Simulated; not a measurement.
# ZrNi2 (Fd-3m): convergence with k mesh

Aim: find how far k mesh must go before the results for ZrNi2 settle, at PBEsol. This setting moves, with any that are tied to it; all else stays.

Program: an electronic-structure code. These are calculated values, not measurements. Logs are shortened: lines on timing, memory, paths and dates and some standing lists are left out, and cuts for length are marked.

### 1 Starting point

Symmetry: Fd-3m, No. 227, cubic system. Conventional cell: a = 6.915 Å, b = 6.915 Å, c = 6.915 Å, α = 90.00°, β = 90.00°, γ = 90.00°. Zr (site symmetry -43m) is surrounded by 12 Ni at 2.87 Å and 4 Zr at 2.99 Å. Ni (site symmetry -3m) has 6 Ni at 2.44 Å as nearest neighbours.

### 2 With k mesh 2 × 2 × 2

Input file input.yaml:

```yaml
crystal:
  lattice:
    - [0.0, 3.45775, 3.45775]
    - [3.45775, 0.0, 3.45775]
    - [3.45775, 3.45775, 0.0]
  atoms:
    - { symbol: Zr, position: [0.75, 0.75, 0.75] }
    - { symbol: Zr, position: [0.5, 0.5, 0.5] }
    - { symbol: Ni, position: [0.125, 0.625, 0.125], spin: 1.0 }
    - { symbol: Ni, position: [0.125, 0.125, 0.625], spin: 1.0 }
    - { symbol: Ni, position: [0.625, 0.125, 0.125], spin: 1.0 }
    - { symbol: Ni, position: [0.125, 0.125, 0.125], spin: 1.0 }
hamiltonian:
  xc: pbesol
  pseudopotentials: { kind: paw }
magnetization:
  spin_polarized: true
kpoints:
  mp_grid: { grid: [2, 2, 2] }
scf:
  occupations: { method: fermi_dirac, width: 0.1 }
output:
  forces: true
  stress: true
  eigenvalues: true
```

Potentials or basis: built-in PAW.

Launch:

```sh
$ dft run input.yaml --threads 2 --pin off --max-ram 5632MiB --backend cpu --events-out ev --progress --plain --runs-dir out
```

Wall time 2.1 s (2 threads of Arm Neoverse V2, shared host); peak memory 0.38 GiB.

Results:

* Free energy: -31479.6270 eV
* Pressure: -4.4 GPa
* Band gap on the k mesh: none (metal or under the smearing width)
* Net moment: 0.00 μB per cell
* Absolute moment: 0.00 μB per cell

### 3 With k mesh 3 × 3 × 3

input.yaml, as its differences from that of step 2:

```diff
@@ -18,3 +18,3 @@
 kpoints:
-  mp_grid: { grid: [2, 2, 2] }
+  mp_grid: { grid: [3, 3, 3] }
 scf:
```

Potentials or basis: built-in PAW.

Launch:

```sh
$ dft run input.yaml --threads 2 --pin off --max-ram 5632MiB --backend cpu --events-out ev --progress --plain --runs-dir out
```

Wall time 2.9 s (2 threads of Arm Neoverse V2, shared host); peak memory 0.39 GiB.

Results:

| Item | Value |
| --- | --- |
| Free energy | -31479.8191 eV |
| Pressure | -3.6 GPa |
| Band gap on the k mesh | none (metal or under the smearing width) |
| Net moment | 0.00 μB per cell |
| Absolute moment | 0.00 μB per cell |

### 4 With k mesh 4 × 4 × 4

input.yaml, as its differences from that of step 3:

```diff
@@ -18,3 +18,3 @@
 kpoints:
-  mp_grid: { grid: [3, 3, 3] }
+  mp_grid: { grid: [4, 4, 4] }
 scf:
```

Launch:

```sh
$ dft run input.yaml --threads 2 --pin off --max-ram 5632MiB --backend cpu --events-out ev --progress --plain --runs-dir out
```

It took 4.4 s on 2 threads of Arm Neoverse V2, shared host; peak memory 0.42 GiB.

What came out:

```yaml
Free_energy: -31479.9600 eV
Pressure: -3.5 GPa
Band_gap_on_the_k_mesh: none (metal or under the smearing width)
Net_moment: 0.00 μB per cell
Absolute_moment: 0.00 μB per cell
```

### 5 With k mesh 5 × 5 × 5

input.yaml, as its differences from that of step 4:

```diff
@@ -18,3 +18,3 @@
 kpoints:
-  mp_grid: { grid: [4, 4, 4] }
+  mp_grid: { grid: [5, 5, 5] }
 scf:
```

Launch:

```sh
$ dft run input.yaml --threads 2 --pin off --max-ram 5632MiB --backend cpu --events-out ev --progress --plain --runs-dir out
```

It took 5.8 s on 2 threads of Arm Neoverse V2, shared host; peak memory 0.45 GiB.

Results:

| Quantity | Value |
| --- | --- |
| Free energy | -31479.9329 eV |
| Pressure | -3.3 GPa |
| Band gap on the k mesh | none (metal or under the smearing width) |
| Net moment | 0.00 μB per cell |
| Absolute moment | 0.00 μB per cell |

### 6 With k mesh 6 × 6 × 6

input.yaml, as its differences from that of step 5:

```diff
@@ -18,3 +18,3 @@
 kpoints:
-  mp_grid: { grid: [5, 5, 5] }
+  mp_grid: { grid: [6, 6, 6] }
 scf:
```

Potentials or basis: built-in PAW.

Launch:

```sh
$ dft run input.yaml --threads 2 --pin off --max-ram 5632MiB --backend cpu --events-out ev --progress --plain --runs-dir out
```

It took 8.6 s on 2 threads of Arm Neoverse V2, shared host; peak memory 0.48 GiB.

The run converged. Its results:

| Item | Value |
| --- | --- |
| Free energy | -31479.9274 eV |
| Pressure | -3.3 GPa |
| Band gap on the k mesh | none (metal or under the smearing width) |
| Net moment | 0.00 μB per cell |
| Absolute moment | 0.00 μB per cell |

### 7 With k mesh 8 × 8 × 8

input.yaml, as its differences from that of step 6:

```diff
@@ -18,3 +18,3 @@
 kpoints:
-  mp_grid: { grid: [6, 6, 6] }
+  mp_grid: { grid: [8, 8, 8] }
 scf:
```

Launch:

```sh
$ dft run input.yaml --threads 2 --pin off --max-ram 5632MiB --backend cpu --events-out ev --progress --plain --runs-dir out
```

Wall time 14 s (2 threads of Arm Neoverse V2, shared host); peak memory 0.55 GiB.

Results (log left out):

| Quantity | Value |
| --- | --- |
| Free energy | -31479.9224 eV |
| Pressure | -3.3 GPa |
| Band gap on the k mesh | none (metal or under the smearing width) |
| Net moment | 0.00 μB per cell |
| Absolute moment | 0.00 μB per cell |

### 8 With k mesh 9 × 9 × 9

input.yaml, as its differences from that of step 7:

```diff
@@ -18,3 +18,3 @@
 kpoints:
-  mp_grid: { grid: [8, 8, 8] }
+  mp_grid: { grid: [9, 9, 9] }
 scf:
```

Launch:

```sh
$ dft run input.yaml --threads 2 --pin off --max-ram 5632MiB --backend cpu --events-out ev --progress --plain --runs-dir out
```

Wall time 16 s (2 threads of Arm Neoverse V2, shared host); peak memory 0.58 GiB.

Results (log left out):

| Property | Result |
| --- | --- |
| Free energy | -31479.9221 eV |
| Pressure | -3.3 GPa |
| Band gap on the k mesh | none (metal or under the smearing width) |
| Net moment | 0.00 μB per cell |
| Absolute moment | 0.00 μB per cell |

### 9 With k mesh 11 × 11 × 11

input.yaml, as its differences from that of step 8:

```diff
@@ -18,3 +18,3 @@
 kpoints:
-  mp_grid: { grid: [9, 9, 9] }
+  mp_grid: { grid: [11, 11, 11] }
 scf:
```

Potentials or basis: built-in PAW.

Launch:

```sh
$ dft run input.yaml --threads 2 --pin off --max-ram 5632MiB --backend cpu --events-out ev --progress --plain --runs-dir out
```

What it wrote:

```text
Warning: RAYON_NUM_THREADS=2 ignored (pool sized by the plan → 2); use --threads N
Engine: dft, aarch64-unknown-linux-gnu
Pseudopotentials: kind: paw
Pseudopotential: Zr, paw, valence charge 12, recommended cutoff 420 eV (normal), Zr.paw
Pseudopotential: Ni, paw, valence charge 18, recommended cutoff 420 eV (normal), Ni.paw
Functional definition: PBEsol
  exchange = pbesol_x
  correlation = pbesol_c
Crystal: 6 atoms, lattice volume = 82.682 Å³
Basis set: ecut = 420 eV, 1639 PW (Γ), exchange–correlation on 72×72×72 points (8 copies of the dense FFT grid, shifted against one another)
Bands: 60, of which v1, the nominal top of the filled ones, is band 48 counted from 1 (47 counted from 0)
Symmetry: 48 space group operations
Space group: Fd-3m (ITA 227), of the structure as read, at distance tolerance 4.4e-5 Å
Magnetic group: BNS 227.128 (UNI 1630), of the structure as read, at distance tolerance 4.4e-5 Å
k-points: 56 of 1331
Non-local potential: Zr, projectors of the file, l = 0: 3, l = 1: 2, l = 2: 2, l = 3: 2
Non-local potential: Ni, projectors of the file, l = 0: 3, l = 1: 2, l = 2: 3, l = 3: 1
PAW form: soft (Blöchl's): semilocal exchange-correlation on the pseudo side does not see the compensation charge
PAW frozen core: Zr, regenerated for the run's functional, and the local potential with it (the file was generated under x = pbe(κ = 0.804, μ = 0.2195149727645171), c = pbe(β = 0.06672455060314922))
PAW frozen core: Ni, regenerated for the run's functional, and the local potential with it (the file was generated under x = pbe(κ = 0.804, μ = 0.2195149727645171), c = pbe(β = 0.06672455060314922))
PAW one-centre angular grid: Zr, 590 points (default); XC on 64 Gauss nodes
PAW one-centre angular grid: Ni, 590 points (default); XC on 64 Gauss nodes
Initial density: superposition of atomic densities (chi_scale 0.1, normalization cell, long waves kept (reshape's long-wave potential 0.00 eV rms))
Starting moments: Σ|m| = 4 μB on 4 of 6 sites
Initial wavefunctions: pseudopotential atomic-orbital guess
Functional: x = pbesol(κ = 0.804, μ = 0.12345679012345678), c = pbesol(β = 0.046)
SCF iter   1: F=—  HF=-31485.282215 eV  |F-HF|=—  |Δ(HF+E_count)|=         —  Δρ=1.93e-1 (↑1.93e-1 ↓4.42e-2)  dr2=3.27e1  dr2_m=4.85e0  M=0.654 μB ∫|m|=0.941 μB  β_m=0.30  ethr=3.10e-3  ⟨swp⟩=5.0  Hψ=19632  notcnv=0  defer=17
Mixer restart at iter 1: flushing history
preconditioner: auto → Kerker (q_TF=auto, 2.797 Å⁻¹)  [metal: Δε(μ)=0.004 eV  Ē_g=10.228 eV  σ=0.100 eV  W_gap=0.01  n_scr=26 (ndim 8)  ℏωp=31.6 eV  f_vac=0.000  D(μ)=6.84/eV (n_scr^D=64)]
spin=Collinear: Kerker preconditioning applied to the charge; magnetization (m = ρ↑ − ρ↓) channel mixes plain (no charge-response kernel on spin).
SCF iter   2: F=—  HF=-31475.461952 eV  |F-HF|=—  |Δ(HF+E_count)|=    9.82e0  Δρ=8.41e-2 (↑4.75e-2 ↓8.41e-2)  dr2=1.14e0  dr2_m=3.06e0  M=0.409 μB ∫|m|=0.665 μB  β_m=0.31  ethr=3.10e-3  ⟨swp⟩=3.1  Hψ=14925  notcnv=0  defer=130
SCF iter   3: F=—  HF=-31477.110002 eV  |F-HF|=—  |Δ(HF+E_count)|=    1.65e0  Δρ=5.49e-2 (↑4.28e-2 ↓5.49e-2)  dr2=4.56e-1  dr2_m=1.72e0  M=0.321 μB ∫|m|=0.558 μB  β_m=0.50  ethr=1.18e-3  ⟨swp⟩=2.5  Hψ=11555  notcnv=0  defer=147
[... 14 lines left out ...]
SCF converged after 14 iterations
Magnetization: -0.0000 μB (48.0000 up, 48.0000 down)
Absolute magnetization: 0.0000 μB (∫|ρ↑−ρ↓|, with the PAW one-centre terms)
Spin contamination: 0.0000 ħ² per cell (⟨S²⟩ above its minimum at these occupations)
Per-site moments (μB) at R_I (Å): [(-5.040559196966318e-6, 1.1826436224127987), (-5.040559196861639e-6, 1.1826436224127987), (6.764775706364346e-7, 1.0085618699672112), (6.764775702091856e-7, 1.0085618699672112), (6.764775705383849e-7, 1.0085618699672112), (6.764775709666659e-7, 1.0085618699672112)]
Free energy (F): -31479.921640 eV
Harris-Foulkes:  -31479.921640 eV  (|F-HF|=1.67e-9)
Internal energy: -31479.721517 eV  (E = F + TS)
E sigma→0 (E₀):  -31479.821578 eV
Entropy (-TS):   -0.200123 eV (-33.354 meV/atom)
Fermi energy:    17.622074 eV
--- Per-component energies (eV) ---
  E_band       = -1297.937854
  E_kinetic    = 1801.464831
  E_local      = -17239.212604  (includes V_loc(G=0)·N_el)
  E_nonlocal   = 2696.627625
  E_hartree    = 7254.358117
  E_xc         = -663.091543
  E_vxc        = -823.603167  (∫ρ·V_xc dr)
  E_paw        = -12171.218825  (= ΣΔE_a)
  E_vpaw       = -2241.939320  (= ΣTr[D̂ρ^β])
  E_aug_tail   = 0.001922  (compensation charges beyond the density's cutoff)
  E_ewald      = -13159.771636
  E_core_change = 1.120596  (= ΣΔE_core)
  E_smearing   = -0.200123  (= −TS)
  E_closure    = 0.000000  (closes the sum)
  Σ components = -31479.921640   (vs F -31479.921640, Δ=0.00e0)
--- Forces (eV/Å), atoms counted from 1 ---
  atom   1  Zr     0.00000000     0.00000000     0.00000000
  atom   2  Zr     0.00000000     0.00000000     0.00000000
  atom   3  Ni     0.00000000    -0.00000000    -0.00000000
  atom   4  Ni     0.00000000    -0.00000000     0.00000000
  atom   5  Ni     0.00000000    -0.00000000    -0.00000000
  atom   6  Ni     0.00000000    -0.00000000     0.00000000
  max |Σ_I F_I| component: 1.16e-17 eV/Å
--- Stress (GPa, compression-positive) ---
       -3.279567      -0.000000       0.000000
        0.000000      -3.279567      -0.000000
       -0.000000      -0.000000      -3.279567
  P = ⅓ Tr σ = -3.2796 GPa (-32.796 kbar)
--- Band table (eV; the first three rows and the last of 112) ---
  k-point 0 ↑: bands = ["-85.5030", "-85.4743", "-85.4743", "-85.4743", "-46.1724", "-46.0699", "-46.0699", "-46.0699", "-46.0394", "-46.0394", "-45.9625", "-45.9625", "-45.9625", "-45.9379", "-45.9379", "-45.9379", "-31.2429", "-31.0342", "-9.4952", "-9.4952", "-9.4952", "-9.0194", "-9.0194", "-9.0194", "9.5106", "13.2667", "13.5148", "13.5148", "13.5148", "14.5857", "14.5857", "14.5857", "14.6259", "14.6259", "15.6287", "15.6287", "16.1966", "16.1966", "16.1966", "16.3094", "16.3094", "16.3094", "16.3124", "16.3124", "16.7589", "16.7589", "16.7589", "17.3817", "17.3817", "17.3817", "18.1422", "18.4448", "18.4448", "18.4448", "21.8227", "21.8227", "24.6495", "25.0358", "25.0358", "25.0358"]
  k-point 1 ↑: bands = ["-85.5026", "-85.4747", "-85.4743", "-85.4743", "-46.1695", "-46.0691", "-46.0686", "-46.0686", "-46.0387", "-46.0387", "-45.9639", "-45.9639", "-45.9625", "-45.9417", "-45.9385", "-45.9385", "-31.2397", "-31.0374", "-9.4999", "-9.4999", "-9.4947", "-9.0213", "-9.0144", "-9.0144", "9.6079", "13.2898", "13.5112", "13.5112", "13.5393", "14.5195", "14.5798", "14.5798", "14.6405", "14.6405", "15.6160", "15.6160", "16.1175", "16.1768", "16.1768", "16.2717", "16.2717", "16.3056", "16.3633", "16.3633", "16.6634", "16.7450", "16.7450", "17.3816", "17.4894", "17.4894", "17.5735", "18.4142", "18.4142", "19.0243", "21.7743", "21.7743", "24.7032", "24.9705", "25.0708", "25.0708"]
  k-point 2 ↑: bands = ["-85.5014", "-85.4760", "-85.4743", "-85.4743", "-46.1614", "-46.0664", "-46.0652", "-46.0652", "-46.0364", "-46.0364", "-45.9684", "-45.9684", "-45.9625", "-45.9527", "-45.9398", "-45.9398", "-31.2306", "-31.0465", "-9.5119", "-9.5119", "-9.4944", "-9.0251", "-9.0017", "-9.0017", "9.8912", "13.3108", "13.5073", "13.5073", "13.6318", "14.3410", "14.5830", "14.5830", "14.6836", "14.6836", "15.5682", "15.5682", "15.8512", "15.9449", "15.9449", "16.2847", "16.2847", "16.2953", "16.3924", "16.4682", "16.4682", "16.8962", "16.8962", "17.0764", "17.3816", "17.6557", "17.6557", "18.3532", "18.3532", "19.6594", "21.6561", "21.6561", "23.5973", "24.8555", "24.8555", "25.1370"]
  k-point 55 ↓: bands = ["-85.4900", "-85.4873", "-85.4743", "-85.4743", "-46.0944", "-46.0785", "-46.0410", "-46.0386", "-46.0190", "-46.0160", "-46.0035", "-46.0028", "-45.9803", "-45.9765", "-45.9599", "-45.9536", "-31.1483", "-31.1290", "-9.6179", "-9.6023", "-9.2954", "-9.2270", "-8.9116", "-8.8994", "12.2216", "12.4951", "13.5864", "13.7523", "14.1559", "14.3479", "14.5004", "14.5645", "14.7438", "14.7789", "14.8880", "14.9754", "15.2695", "15.2913", "15.4365", "15.5019", "15.6805", "15.8239", "16.0752", "16.1141", "16.5829", "16.6919", "17.1368", "17.3283", "18.1799", "18.3232", "18.4449", "18.4488", "19.6726", "20.0288", "20.6453", "20.7928", "21.0854", "21.1381", "24.1404", "24.8654"]
```

Run time: 27 s. Hardware: 2 threads of Arm Neoverse V2, shared host; peak memory 0.69 GiB.

What came out:

| Property | Result |
| --- | --- |
| Free energy | -31479.9216 eV |
| Pressure | -3.3 GPa |
| Band gap on the k mesh | none (metal or under the smearing width) |
| Net moment | 0.00 μB per cell |
| Absolute moment | 0.00 μB per cell |

### 10 The series at a glance

```csv
k mesh,"energy less the tightest run, at zero smearing (meV/atom)",pressure (GPa),SCF cycles,CPU time (s),peak memory (GiB)
2 × 2 × 2,47.67,-4.36,14,4,0.38
3 × 3 × 3,21.63,-3.56,14,5.4,0.39
4 × 4 × 4,-7.67,-3.47,13,8.4,0.42
5 × 5 × 5,-2.77,-3.30,14,11,0.45
6 × 6 × 6,-1.52,-3.30,14,17,0.48
8 × 8 × 8,-0.25,-3.28,14,27,0.55
9 × 9 × 9,-0.18,-3.28,13,32,0.58
11 × 11 × 11,0.00,-3.28,14,52,0.69
```

Against the tightest run, the energy stays within 1 meV/atom from 8 × 8 × 8 on; the pressure stays within 0.1 GPa from 5 × 5 × 5 on. Meshes of other sizes hit other points, so gaps and Fermi surfaces needn't settle smoothly. The tightest run that finished is the yardstick and may itself not be fully converged.

Caveats: the PAW data sets come from PBE, with cores solved anew for the run's functional, which leaves a small shift of forces and pressure; the starting moments weren't kept.
